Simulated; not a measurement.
**TiPd3 and its elements: formation energy from the elements**

A script is to give a formation energy from the elements; the system is TiPd3 and its elements.

All numbers are computed with an electronic-structure code through its Python package. Level of theory: DFT r2SCAN, plane waves, PAW.

**The experiment to reproduce.**

“Impact of oxygen ordering on titanium lattice parameters”, 2024, arxiv:2402.07147 reports, for a bulk crystal of Ti at 298 K: lattice constant a 2.9536 ± 0.0001 Å; lattice constant c 4.685 ± 0.0001 Å.

The runs below are set against these values where they give the same quantity.

## 1. The system

TiPd3 Pm-3m: Symmetry: Pm-3m, No. 221, cubic system. Conventional cell: a = 3.820 Å, b = 3.820 Å, c = 3.820 Å, α = 90.00°, β = 90.00°, γ = 90.00°. Ti (site symmetry m-3m) has 12 Pd at 2.70 Å as nearest neighbours. Pd (site symmetry 4/mmm) is surrounded by 4 Ti at 2.70 Å and 8 Pd at 2.70 Å.

Ti P6_3/mmc: The structure is hexagonal, space group P6_3/mmc (No. 194). Conventional cell: a = 2.950 Å, b = 2.950 Å, c = 4.680 Å, α = 90.00°, β = 90.00°, γ = 120.00°. Around Ti (site symmetry -6m2) lie 12 Ti at 2.89 to 2.95 Å.

Pd Fm-3m: Symmetry: Fm-3m, No. 225, cubic system. Conventional cell: a = 3.893 Å, b = 3.893 Å, c = 3.893 Å, α = 90.00°, β = 90.00°, γ = 90.00°. Around Pd (site symmetry m-3m) lie 12 Pd at 2.75 Å.

The script holds or builds the structure itself.

## 2. The code

File run_formation.py:

```python
"""Is TiPd3 bound against its elements, after relaxing cells and atoms."""

from collections import Counter
from dataclasses import dataclass
import logging
import sys
import warnings

import dft as az
from ase import Atoms
import numpy as np

logging.basicConfig(stream=sys.stdout, format="%(levelname)s %(message)s")
logger = logging.getLogger("run")
logger.setLevel(logging.INFO)


@dataclass(frozen=True)
class Settings:
    functional: str = "r2scan"
    cutoff: int = 550
    kspacing: float = 0.14
    occupations: str = "fermi_dirac"
    smearing_width: float = 0.05


opts = Settings()


def compute(name, crystal):
    calc = (
        crystal.calculation()
        .functional(opts.functional)
        .basis(opts.cutoff)
        .kpoints(spacing=opts.kspacing)
        .occupations(opts.occupations, width=opts.smearing_width)
        .stress()
    )
    calc = calc.relax(force_tolerance=0.03, max_steps=40, cell=True)
    return calc.run(threads=1)


def counts(outcome):
    return Counter(site.symbol for site in outcome.lattice.sites)

def formation_energy(outcome, mu):
    n = counts(outcome)
    return (outcome.report["energy_sigma0_ev"] - sum(k * mu[element] for element, k in n.items())) / sum(n.values())


def volume_per_atom(outcome):
    return abs(np.linalg.det(outcome.lattice.cell_ang)) / len(outcome.lattice.sites)


def main() -> None:
    warnings.simplefilter("ignore", az.DeckWarning)

    phases = {}
    atoms = Atoms(
        ["Ti", "Pd", "Pd", "Pd"],
        scaled_positions=[
            (0.0, 0.0, 0.0),
            (0.0, 0.5, 0.5),
            (0.5, 0.0, 0.5),
            (0.5, 0.5, 0.0),
        ],
        cell=[
            (3.82, 0.0, 0.0),
            (0.0, 3.82, 0.0),
            (0.0, 0.0, 3.82),
        ],
        pbc=True,
    )
    tipd3 = az.Crystal.from_ase(atoms)
    phases["TiPd3"] = tipd3
    atoms = Atoms(
        ["Ti", "Ti"],
        scaled_positions=[
            (1 / 3, 2 / 3, 0.25),
            (2 / 3, 1 / 3, 0.75),
        ],
        cell=[
            (2.95, 0.0, 0.0),
            (-1.475, 2.554775, 0.0),
            (0.0, 0.0, 4.68),
        ],
        pbc=True,
    )
    ti = az.Crystal.from_ase(atoms)
    phases["Ti"] = ti
    pd_cell = (
        az.Lattice.fcc(3.893)
        .space_group(225)
        .atom("Pd", (0.0, 0.0, 0.0))
        .primitive()
    )
    phases["Pd"] = pd_cell

    done = {name: compute(name, crystal) for name, crystal in phases.items()}

    # chemical potentials of the elements at zero temperature
    references = {"Ti": "Ti", "Pd": "Pd"}
    mu = {element: done[name].report["energy_sigma0_ev"] / len(done[name].lattice.sites) for element, name in references.items()}

    target = done["TiPd3"]
    heat = formation_energy(target, mu)
    rows = [(name, len(o.lattice.sites), volume_per_atom(o), formation_energy(o, mu)) for name, o in done.items()]
    logger.info("     phase       atoms  V (A^3/atom)  E_form (eV/atom)")
    for row in rows:
        logger.info(f"{str(row[0]):>10}  {row[1]:10d}  {row[2]:12.3f}  {row[3]:16.4f}")


if __name__ == "__main__":
    main()
```

## 3. The input behind the calls

The package turns the script's settings into the engine's input (first run):

```yaml
crystal:
  lattice:
    - [3.82, 0.0, 0.0]
    - [0.0, 3.82, 0.0]
    - [0.0, 0.0, 3.82]
  atoms:
    - { symbol: Ti, position: [0.0, 0.0, 0.0] }
    - { symbol: Pd, position: [0.0, 0.5, 0.5] }
    - { symbol: Pd, position: [0.5, 0.0, 0.5] }
    - { symbol: Pd, position: [0.5, 0.5, 0.0] }
basis:
  ecutwfc: 550.0
kpoints:
  mp_grid:
    kspacing: 0.14
hamiltonian:
  xc: r2scan
scf:
  occupations:
    method: fermi_dirac
    width: 0.05
relax:
  f_tol: 0.03
  max_steps: 40
  cell: {}
output:
  stress: true
```

## 4. The run

Started as:

```console
$ python run_formation.py
```

The log of the run:

```text
INFO      phase       atoms  V (A^3/atom)  E_form (eV/atom)
INFO      TiPd3           4        14.752           -0.6663
INFO         Ti           2        17.306            0.0000
INFO         Pd           1        14.928            0.0000
```

It took 4 min on 1 thread of Arm Neoverse V2, shared host; peak memory 0.67 GiB.

## 5. What changed from run to run

The engine's inputs for the other runs:

Run 2, against run 1:

```diff
@@ -3,3 +3,3 @@
-    - [3.82, 0.0, 0.0]
-    - [0.0, 3.82, 0.0]
-    - [0.0, 0.0, 3.82]
+    - [2.95, 0.0, 0.0]
+    - [-1.475, 2.554775, 0.0]
+    - [0.0, 0.0, 4.68]
@@ -7,4 +7,2 @@
-    - { symbol: Ti, position: [0.0, 0.0, 0.0] }
-    - { symbol: Pd, position: [0.0, 0.5, 0.5] }
-    - { symbol: Pd, position: [0.5, 0.0, 0.5] }
-    - { symbol: Pd, position: [0.5, 0.5, 0.0] }
+    - { symbol: Ti, position: [0.3333333333333333, 0.6666666666666666, 0.25] }
+    - { symbol: Ti, position: [0.6666666666666666, 0.3333333333333333, 0.75] }
```

Run 3, against run 1:

```diff
@@ -3,3 +3,3 @@
-    - [3.82, 0.0, 0.0]
-    - [0.0, 3.82, 0.0]
-    - [0.0, 0.0, 3.82]
+    bravais: fcc
+    a: 3.893
+  space_group: 225
@@ -7,4 +7,2 @@
-    - { symbol: Ti, position: [0.0, 0.0, 0.0] }
-    - { symbol: Pd, position: [0.0, 0.5, 0.5] }
-    - { symbol: Pd, position: [0.5, 0.0, 0.5] }
-    - { symbol: Pd, position: [0.5, 0.5, 0.0] }
+    - { symbol: Pd, position: [0.0, 0.0, 0.0] }
+  reduce_to_primitive: true
```

## 6. The runs side by side

One row for each of the 3 runs:

```
run           system  space group at the end  energy (eV/atom)  from the elements (meV/atom)  final volume (Å³/atom)  pressure (GPa)  SCF cycles in all  CPU time (s)
  1  TiPd3 (4 atoms)                   Pm-3m        -5866.0617                        -666.3                   14.75            0.00                 57           160
  2     Ti (2 atoms)                P6_3/mmc        -2504.3711                           0.0                   17.31            0.01                 29            56
  3      Pd (1 atom)                   Fm-3m        -6985.7369                           0.0                   14.93           -0.03                 30            24
```

Energies are extrapolated to zero smearing width, as in the script. Totals carry meaning only in balanced differences at one level of theory.

## 7. Path of the relaxation of run 1

Step by step:

| step | energy from step 1 (eV/cell) | largest force component (eV/Å) | pressure (GPa) | volume (Å³) |
| --- | --- | --- | --- | --- |
| 1 | 0.0000 | 0.0000 | 12.99 | 55.74 |
| 2 | -0.0701 | 0.0000 | -6.80 | 61.25 |
| 3 | -0.1208 | 0.0000 | -0.82 | 59.24 |
| 4 | -0.1217 | 0.0000 | 0.07 | 58.97 |
| 5 | -0.1217 | 0.0000 | 0.00 | 58.99 |
| 6 | -0.1250 | 0.0000 | 0.05 | 58.99 |
| 7 | -0.1250 | 0.0000 | 0.00 | 59.01 |
| 8 | -0.1250 | 0.0000 | 0.00 | 59.01 |

Step 1 is the start. Steps 6, 8 each repeat the geometry before them on a plane-wave basis chosen anew, so the energy can jump there without any move.

|  | before | after | change |
| --- | --- | --- | --- |
| a (Å) | 3.820 | 3.893 | +1.9 % |
| b (Å) | 3.820 | 3.893 | +1.9 % |
| c (Å) | 3.820 | 3.893 | +1.9 % |
| volume (Å³/atom) | 13.94 | 14.75 | +5.9 % |
| shortest distance (Å) | 2.701 | 2.753 | +1.9 % |
| space group (0.01 Å) | Pm-3m | Pm-3m | same |

The run keeps the 48 symmetry operations of the start, so it could not have lowered the symmetry.

## 8. The relaxation of run 2, step by step

Relaxation path:

| step | energy from step 1 (eV/cell) | largest force component (eV/Å) | pressure (GPa) | volume (Å³) |
| --- | --- | --- | --- | --- |
| 1 | 0.0000 | 0.0000 | -2.13 | 35.27 |
| 2 | 0.0028 | 0.0000 | 3.06 | 33.76 |
| 3 | -0.0048 | 0.0000 | -0.13 | 34.65 |
| 4 | -0.0048 | 0.0000 | 0.01 | 34.61 |
| 5 | -0.0046 | 0.0000 | 0.01 | 34.61 |

Step 1 is the start. Step 5 repeats the geometry before it on a plane-wave basis chosen anew for that cell, so its energy need not be comparable with the rows above. Step 2 was tried and not accepted.

|  | before | after | change |
| --- | --- | --- | --- |
| a (Å) | 2.950 | 2.935 | -0.5 % |
| b (Å) | 2.950 | 2.935 | -0.5 % |
| c (Å) | 4.680 | 4.639 | -0.9 % |
| volume (Å³/atom) | 17.64 | 17.31 | -1.9 % |
| shortest distance (Å) | 2.894 | 2.872 | -0.8 % |
| space group (0.01 Å) | P6_3/mmc | P6_3/mmc | same |

The run keeps the 24 symmetry operations of the start, so it could not have lowered the symmetry.

## 9. Outcome

```
                                 quantity          value
                            runs compared              3
energy of TiPd3 (run 1) from the elements  -666 meV/atom
```

**Reading.** TiPd3 lies 666 meV/atom below its elements, which says nothing yet of competing compounds. In run 1, over 5 moves the cell grew by 5.9 % in volume, and the space group stayed Pm-3m. Against the measured lattice constant a of Ti, 2.9536 Å (298 K; “Impact of oxygen ordering on titanium lattice parameters”, 2024, arxiv:2402.07147), the calculated 2.935 Å is off by -0.6 %. 4 values of this kind are on record (2.9536 to 2.9646 Å); this one was drawn at random, colder ones first, those with a stated uncertainty first. Measured lattice constant c of Ti: 4.685 Å (298 K; “Impact of oxygen ordering on titanium lattice parameters”, 2024, arxiv:2402.07147). This calculation gives 4.639 Å (-1.0 %). 4 values of this kind are on record (4.685 to 4.7036 Å); this one was drawn at random, colder ones first, those with a stated uncertainty first. That is the cell relaxed with r2SCAN, without thermal expansion or zero-point motion. In run 2, over 2 moves the cell shrank by 1.9 % in volume, and the space group stayed P6_3/mmc. Notes:
- Spin is left out of this run.
- The compound is the structure given, not necessarily its lowest; energies are at zero temperature, with no correction for gases. A semilocal functional's error on such energies is often 0.05 to 0.1 eV an atom, and 0.1 to 0.3 eV against gases such as O2 or F2.
